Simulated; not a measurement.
**AsF− (quartet): correlated methods under varied settings**

Aim: run AsF− (quartet) at one geometry under a spread of methods and options, and see what each costs and gives.

The runs use an electronic-structure code, Gaussian basis; the settings change from run to run.

17 further runs of the same task are left out: 6 that didn't finish, 11 set aside as unsound or not needed. Runs told in other sessions of the task aren't counted.

## 1. What is computed

The geometry is a PBE0/def2-TZVPD stationary point (not a proven minimum). No spin-orbit coupling is included. The filled d shell of As may be among the frozen orbitals whatever the setting's name suggests.

2 atoms, charge -1, spin multiplicity 4.

Atoms are counted from 1 here; the program's logs count them from 0.

No contacts short enough for the rule that draws bonds.

Coordinates:

```xyz
2
charge -1, multiplicity 4
F     0.0000    0.0000    0.0000
As    0.0000    0.0000    2.2274
```

## 2. CCSD(T) on ROHF/def2-SVP

Input file in.yaml:

```yaml
crystal:
  periodic: [false, false, false]
  atoms:
    - {symbol: F, position_ang: [0.000000, 0.000000, 0.000000]}
    - {symbol: As, position_ang: [0.000000, 0.000000, 2.227400]}
basis:
  gaussian: {orbitals: def2-SVP, point_charges: [{charge: -0.50, position_ang: [3.070, -0.729, -0.542]}]}
total_charge: -1
magnetization: {spin_polarized: false, initial_magnetization: 3}
hamiltonian: {pseudopotentials: {relativity: none}}
correlation: {method: ccsd_t, electrons: outside_noble_gas}
scf: {lower_state_search: off}
output: {forces: true}
```

Launch:

```sh
> dft run in.yaml --threads 1 --pin off --events-out ev --progress --plain --max-ram 2393MiB
```

What it wrote:

```text
Functional definition: HF
  name "HF"
  cite "Fock, Z. Phys. 61, 126 (1930) doi:10.1007/BF01340294"
  parent pbe
  exchange = exact_x
  correlation = 0
these checks for a lower state are left out or cut short: starts, cluster_reference, orbital_swaps, neighbouring_geometries, increment
446 factors; integrals over basis functions are off by at most 6.4e-4 eV
mean field evaluation 1: about -63487.6152 eV, gradient 1.4e1 eV
mean field evaluation 2: about -63487.6260 eV, gradient 1.4e1 eV
mean field evaluation 4: about -63488.3096 eV, gradient 1.2e0 eV
mean field evaluation 8: about -63488.3215 eV, gradient 4.3e-4 eV
mean field -63488.32146585 eV, -2333.1527799402 hartree, gradient 5.9e-6 eV, S^2 3.750000; 0 other end points of the search recorded, 0 dependent functions left out
15 core orbitals not correlated: weight in the atoms' cores, before any rotation towards them, 1.000 or more for the frozen orbitals, at most 0.000 for the correlated occupied ones
reference -63488.32146585 eV, -2333.1527799402 hartree; 8, 5 occupied and 23, 26 virtual orbitals, 446 factors
second order -7.13583551 eV of doubles, -0.03642949 eV of singles
cycle   1  -7.33918543 eV  change   -1.7e-1 eV  update   8.7e-2
cycle   2  -7.52131859 eV  change   -1.8e-1 eV  update   2.9e-2
cycle   3  -7.59078795 eV  change   -6.9e-2 eV  update   2.6e-2
cycle   4  -7.59789916 eV  change   -7.1e-3 eV  update   1.2e-2
cycle   5  -7.59493648 eV  change    3.0e-3 eV  update   5.8e-3
cycle   6  -7.59516732 eV  change   -2.3e-4 eV  update   1.9e-3
cycle   7  -7.59513529 eV  change    3.2e-5 eV  update   8.3e-4
cycle   8  -7.59513226 eV  change    3.0e-6 eV  update   4.0e-4
cycle   9  -7.59531356 eV  change   -1.8e-4 eV  update   1.7e-4
cycle  10  -7.59528107 eV  change    3.2e-5 eV  update   6.6e-5
cycle  11  -7.59528253 eV  change   -1.5e-6 eV  update   2.2e-5
cycle  12  -7.59528779 eV  change   -5.3e-6 eV  update   6.4e-6
cycle  13  -7.59528705 eV  change    7.4e-7 eV  update   2.1e-6
perturbative correction -0.11447742 eV, -0.0042069676 hartree
the calculation of the forces begins
Total energy: -63496.03123033 eV, -2333.4361085587 hartree
Atom 0 at     0.000000     0.000000     0.000000 Å, force    -0.396775     0.094218     0.203794 eV/Å
Atom 1 at     0.000000     0.000000     2.227400 Å, force    -0.088745     0.021073    -0.053688 eV/Å
Dipole moment:     0.060967    -0.014477     0.583760 e Å
Checks for a lower state left out: starts, cluster_reference, orbital_swaps, neighbouring_geometries, increment
```

Wall time 2.3 s (1 thread of Arm Neoverse V2, shared host).

From the report: correlation -7.7098 eV; T1 0.027; largest double amplitude 0.05.

## 3. BCCD/cc-pVDZ

Input file in.yaml:

```yaml
crystal:
  periodic: [false, false, false]
  atoms:
    - {symbol: F, position_ang: [0.000000, 0.000000, 0.000000]}
    - {symbol: As, position_ang: [0.000000, 0.000000, 2.227400]}
basis:
  gaussian: {orbitals: cc-pVDZ}
total_charge: -1
magnetization: {spin_polarized: true, initial_magnetization: 3}
hamiltonian: {xc: {name: PBE0}}
correlation: {method: bccd, electrons: valence}
```

Launched as before.

What it wrote:

```text
Functional definition: PBE0
  name "PBE0"
  cite "Adamo & Barone, J. Chem. Phys. 110, 6158 (1999) doi:10.1063/1.478522"
  cite "Perdew, Burke & Ernzerhof, Phys. Rev. Lett. 77, 3865 (1996) doi:10.1103/PhysRevLett.77.3865"
  parent pbe
  parameter a = 0.25
  parameter kappa = 0.804
  parameter beta = 0.06672455060314922
  exchange = (1 - a)*pbe_x(kappa = kappa, mu = beta*pi^2/3) + a*exact_x
  correlation = pbe_c(beta = beta)
460 factors; integrals over basis functions are off by at most 9.4e-4 eV
mean field evaluation 1: about -63502.7343 eV, gradient 8.1e1 eV
mean field evaluation 2: about -63502.7649 eV, gradient 8.1e1 eV
mean field evaluation 4: about -63538.3216 eV, gradient 4.3e1 eV
mean field evaluation 8: about -63545.7215 eV, gradient 1.3e-1 eV
mean field evaluation 16: about -63545.7167 eV, gradient 1.6e-4 eV
mean field evaluation 32: about -63527.0408 eV, gradient 3.9e1 eV
mean field evaluation 64: about -63531.3158 eV, gradient 1.3e1 eV
mean field -63545.71671897 eV, -2335.2620165884 hartree, gradient 8.1e-6 eV, S^2 3.752210; 1 other end points of the search recorded, 0 dependent functions left out
10 core orbitals not correlated: weight in the atoms' cores, before any rotation towards them, 1.000 or more for the frozen orbitals, at most 0.000 for the correlated occupied ones
reference -63499.01484604 eV, -2333.5457544137 hartree; 13, 10 occupied and 18, 21 virtual orbitals, 460 factors
second order -8.00482473 eV of doubles, -0.39164205 eV of singles
cycle   1  -7.98182517 eV  change    3.9e-1 eV  update   1.2e-1
cycle   2  -8.25631983 eV  change   -2.7e-1 eV  update   7.9e-2
cycle   3  -8.32862602 eV  change   -7.2e-2 eV  update   8.6e-3
cycle   4  -8.33411067 eV  change   -5.5e-3 eV  update   3.5e-3
cycle   5  -8.33495108 eV  change   -8.4e-4 eV  update   2.0e-3
cycle   6  -8.33519942 eV  change   -2.5e-4 eV  update   9.5e-4
cycle   7  -8.33517525 eV  change    2.4e-5 eV  update   3.4e-4
cycle   8  -8.33528337 eV  change   -1.1e-4 eV  update   1.3e-4
cycle   9  -8.33531458 eV  change   -3.1e-5 eV  update   5.7e-5
cycle  10  -8.33530047 eV  change    1.4e-5 eV  update   2.4e-5
Total energy: -63507.35014650 eV, -2333.8520710560 hartree
```

It took 3 s on 1 thread of Arm Neoverse V2, shared host.

From the report: ⟨S²⟩ of the determinant 3.752 (pure quartet: 3.75); correlation -8.3353 eV; largest double amplitude 0.04.

## 4. MP2 on ROHF/aug-cc-pVDZ

Input file in.yaml:

```yaml
crystal:
  periodic: [false, false, false]
  atoms:
    - {symbol: F, position_ang: [0.000000, 0.000000, 0.000000]}
    - {symbol: As, position_ang: [0.000000, 0.000000, 2.227400]}
basis:
  gaussian: {orbitals: aug-cc-pVDZ}
total_charge: -1
magnetization: {spin_polarized: false, initial_magnetization: 3}
correlation: {method: mp2, electrons: outside_noble_gas}
```

The command is unchanged.

What it wrote:

```text
Functional definition: HF
  name "HF"
  cite "Fock, Z. Phys. 61, 126 (1930) doi:10.1007/BF01340294"
  parent pbe
  exchange = exact_x
  correlation = 0
635 factors; integrals over basis functions are off by at most 8.2e-4 eV
mean field evaluation 1: about -63498.4640 eV, gradient 2.1e1 eV
mean field evaluation 2: about -63498.4781 eV, gradient 2.1e1 eV
mean field evaluation 4: about -63500.7177 eV, gradient 2.9e0 eV
mean field evaluation 8: about -63500.7655 eV, gradient 3.2e-1 eV
mean field -63500.76653579 eV, -2333.6101278248 hartree, gradient 4.1e-6 eV, S^2 3.750000; 0 other end points of the search recorded, 0 dependent functions left out
mean field evaluation 16: about -63492.6678 eV, gradient 3.6e1 eV
15 core orbitals not correlated: weight in the atoms' cores, before any rotation towards them, 1.000 or more for the frozen orbitals, at most 0.000 for the correlated occupied ones
reference -63500.76653579 eV, -2333.6101278248 hartree; 8, 5 occupied and 36, 39 virtual orbitals, 635 factors
second order -8.25269635 eV of doubles, -0.02500735 eV of singles
Total energy: -63509.04423949 eV, -2333.9143278249 hartree
```

Run time: 1.1 s. Hardware: 1 thread of Arm Neoverse V2, shared host.

## 5. HF (ROHF)/STO-3G

Input file in.yaml:

```yaml
crystal:
  periodic: [false, false, false]
  atoms:
    - {symbol: F, position_ang: [0.000000, 0.000000, 0.000000]}
    - {symbol: As, position_ang: [0.000000, 0.000000, 2.227400]}
basis:
  gaussian: {orbitals: STO-3G}
total_charge: -1
magnetization: {spin_polarized: false, initial_magnetization: 3}
hamiltonian: {xc: hf, pseudopotentials: {relativity: scalar}}
output: {orbitals: {seedname: orbitals}}
```

The command is unchanged.

What it wrote:

```text
Functional definition: HF
  name "HF"
  cite "Fock, Z. Phys. 61, 126 (1930) doi:10.1007/BF01340294"
  parent pbe
  exchange = exact_x
  correlation = 0
240 factors; integrals over basis functions are off by at most 2.8e-5 eV
mean field evaluation 1: about -63298.3360 eV, gradient 3.5e0 eV
mean field evaluation 2: about -63298.4066 eV, gradient 3.5e0 eV
mean field evaluation 4: about -63299.3011 eV, gradient 1.8e0 eV
mean field evaluation 8: about -63299.4631 eV, gradient 9.8e-2 eV
mean field evaluation 16: about -63296.2007 eV, gradient 3.5e0 eV
mean field evaluation 32: about -63298.3361 eV, gradient 3.5e0 eV
mean field -63299.46184713 eV, -2326.2123169658 hartree, gradient 3.0e-5 eV, S^2 3.750000; 0 other end points of the search recorded, 0 dependent functions left out
reference -63299.46184713 eV, -2326.2123169658 hartree; 23, 20 occupied and 0, 3 virtual orbitals, 240 factors
Total energy: -63299.46184713 eV, -2326.2123169658 hartree
Relativity: scalar
```

It took 0.15 s on 1 thread of Arm Neoverse V2, shared host.

## 6. CCSD on ROHF/aug-cc-pVDZ

Input file in.yaml:

```yaml
crystal:
  periodic: [false, false, false]
  atoms:
    - {symbol: F, position_ang: [0.000000, 0.000000, 0.000000]}
    - {symbol: As, position_ang: [0.000000, 0.000000, 2.227400]}
basis:
  gaussian: {orbitals: aug-cc-pVDZ}
total_charge: -1
magnetization: {spin_polarized: false, initial_magnetization: 3}
correlation: {method: ccsd, electrons: valence}
scf: {lower_state_search: full}
output: {forces: true}
```

The command is unchanged.

What it wrote:

```text
Functional definition: HF
  name "HF"
  cite "Fock, Z. Phys. 61, 126 (1930) doi:10.1007/BF01340294"
  parent pbe
  exchange = exact_x
  correlation = 0
635 factors; integrals over basis functions are off by at most 8.2e-4 eV
mean field evaluation 1: about -63498.4640 eV, gradient 2.1e1 eV
mean field evaluation 2: about -63498.4781 eV, gradient 2.1e1 eV
mean field evaluation 4: about -63500.7177 eV, gradient 2.9e0 eV
mean field evaluation 8: about -63500.7655 eV, gradient 3.2e-1 eV
mean field evaluation 16: about -63500.7094 eV, gradient 2.9e0 eV
mean field evaluation 32: about -63463.3205 eV, gradient 5.9e1 eV
mean field evaluation 64: about -63500.7665 eV, gradient 9.5e-5 eV
mean field evaluation 96: about -63500.7665 eV, gradient 1.3e-6 eV
mean field evaluation 128: about -63500.7665 eV, gradient 4.1e-6 eV
mean field evaluation 160: about -63497.7831 eV, gradient 1.1e-1 eV
mean field -63500.76653579 eV, -2333.6101278248 hartree, gradient 4.1e-6 eV, S^2 3.750000; 8 other end points of the search recorded, 0 dependent functions left out
mean field evaluation 192: about -63500.8230 eV, gradient 5.3e-1 eV
determinant -63500.76653579 eV, -2333.6101278248 hartree, with singles and doubles -63509.82678148 eV, -2333.9430857125 hartree
determinant -63497.78310635 eV, -2333.5004888150 hartree, with singles and doubles -63506.91104935 eV, -2333.8359345334 hartree
determinant -63497.37178739 eV, -2333.4853731221 hartree, with singles and doubles -63506.34815551 eV, -2333.8152485660 hartree
10 core orbitals not correlated: weight in the atoms' cores, before any rotation towards them, 1.000 or more for the frozen orbitals, at most 0.000 for the correlated occupied ones
reference -63500.76653579 eV, -2333.6101278248 hartree; 13, 10 occupied and 36, 39 virtual orbitals, 635 factors
second order -8.74586720 eV of doubles, -0.03786820 eV of singles
cycle   1  -9.06148849 eV  change   -1.2e-3 eV  update   2.1e-3
cycle   2  -9.06129873 eV  change    1.9e-4 eV  update   1.2e-3
cycle   3  -9.06071212 eV  change    5.9e-4 eV  update   1.0e-3
cycle   4  -9.06144741 eV  change   -7.4e-4 eV  update   2.1e-4
cycle   5  -9.06175816 eV  change   -3.1e-4 eV  update   1.2e-4
cycle   6  -9.06174466 eV  change    1.3e-5 eV  update   3.5e-5
cycle   7  -9.06173783 eV  change    6.8e-6 eV  update   1.7e-5
cycle   8  -9.06173495 eV  change    2.9e-6 eV  update   9.9e-6
cycle   9  -9.06173357 eV  change    1.4e-6 eV  update   3.6e-6
cycle  10  -9.06173215 eV  change    1.4e-6 eV  update   1.6e-6
the calculation of the forces begins
Total energy: -63509.82826794 eV, -2333.9431403389 hartree
Atom 0 at     0.000000     0.000000     0.000000 Å, force    -0.000000     0.000000    -0.092102 eV/Å
Atom 1 at     0.000000     0.000000     2.227400 Å, force    -0.000000     0.000000     0.092102 eV/Å
Dipole moment:     0.000000     0.000000     0.645267 e Å
```

Run time: 17 s. Hardware: 1 thread of Arm Neoverse V2, shared host; peak memory 0.25 GiB.

From the report: correlation -9.0617 eV; T1 0.020; largest double amplitude 0.03.

## 7. CISD/aug-cc-pVDZ

in.yaml: that of step 6 with these lines changed.

```diff
@@ -9,4 +9,4 @@
 magnetization: {spin_polarized: false, initial_magnetization: 3}
-correlation: {method: ccsd, electrons: valence}
-scf: {lower_state_search: full}
+correlation: {active_space: {ras: {orbitals: [5, 3, 36], electrons: 13, max_holes: 2, max_particles: 2}, fixed_orbitals: true}}
+scf: {lower_state_search: off}
 output: {forces: true}
```

Launched as before.

What it wrote:

```text
Functional definition: HF
  name "HF"
  cite "Fock, Z. Phys. 61, 126 (1930) doi:10.1007/BF01340294"
  parent pbe
  exchange = exact_x
  correlation = 0
these checks for a lower state are left out or cut short: starts, cluster_reference, orbital_swaps, neighbouring_geometries, increment
635 factors; integrals over basis functions are off by at most 8.2e-4 eV
mean field evaluation 1: about -63498.4640 eV, gradient 2.1e1 eV
mean field evaluation 2: about -63498.4781 eV, gradient 2.1e1 eV
mean field evaluation 4: about -63500.7177 eV, gradient 2.9e0 eV
mean field evaluation 8: about -63500.7655 eV, gradient 3.2e-1 eV
mean field -63500.76653579 eV, -2333.6101278248 hartree, gradient 4.1e-6 eV, S^2 3.750000; 0 other end points of the search recorded, 0 dependent functions left out
reference -63500.76653579 eV, -2333.6101278248 hartree; 23, 20 occupied and 36, 39 virtual orbitals, 635 factors
state -63508.70860859 eV, -2333.9019936170 hartree
the calculation of the forces begins
mean field evaluation 16: about -63500.7665 eV, gradient 4.1e-6 eV
Total energy: -63508.70860859 eV, -2333.9019936170 hartree
Atom 0 at     0.000000     0.000000     0.000000 Å, force    -0.000000    -0.000000    -0.110949 eV/Å
Atom 1 at     0.000000     0.000000     2.227400 Å, force     0.000000     0.000000     0.110949 eV/Å
Dipole moment:     0.000000     0.000000     0.652782 e Å
Checks for a lower state left out: starts, cluster_reference, orbital_swaps, neighbouring_geometries, increment
```

Wall time 59 s (1 thread of Arm Neoverse V2, shared host).

From the report: 108,603 determinants.

## 8. All runs side by side

| level | correlated | functions | energy (eV) | time |
| --- | --- | --- | --- | --- |
| CCSD(T) on ROHF/def2-SVP (beside a point charge) | outside noble gas | 46 | -63496.0312 | 2.3 s |
| BCCD/cc-pVDZ (on PBE0 orbitals) | valence | 41 | -63507.3501 | 3 s |
| MP2 on ROHF/aug-cc-pVDZ | outside noble gas | 59 | -63509.0442 | 1.1 s |
| HF (ROHF)/STO-3G (relativity set) |  | 23 | -63299.4618 | 0.15 s |
| CCSD on ROHF/aug-cc-pVDZ | valence | 59 | -63509.8283 | 17 s |
| CISD/aug-cc-pVDZ | outside noble gas | 59 | -63508.7086 | 59 s |

## 9. What came out

| quantity | value |
| --- | --- |
| runs | 6 |
| quickest | HF (ROHF)/STO-3G (relativity set), 0.15 s |
| slowest | CISD/aug-cc-pVDZ, 59 s |

In words: Total energies in different bases, with other cores or another treatment of relativity can't be set against each other. «valence» and «outside noble gas» are the program's key words; the logs give how many orbitals each freezes, and for Ga to Kr the 3d shell needn't follow the word's plain sense. CISD/aug-cc-pVDZ took 394 times as long as HF (ROHF)/STO-3G (relativity set); the jobs differ in more than the method.
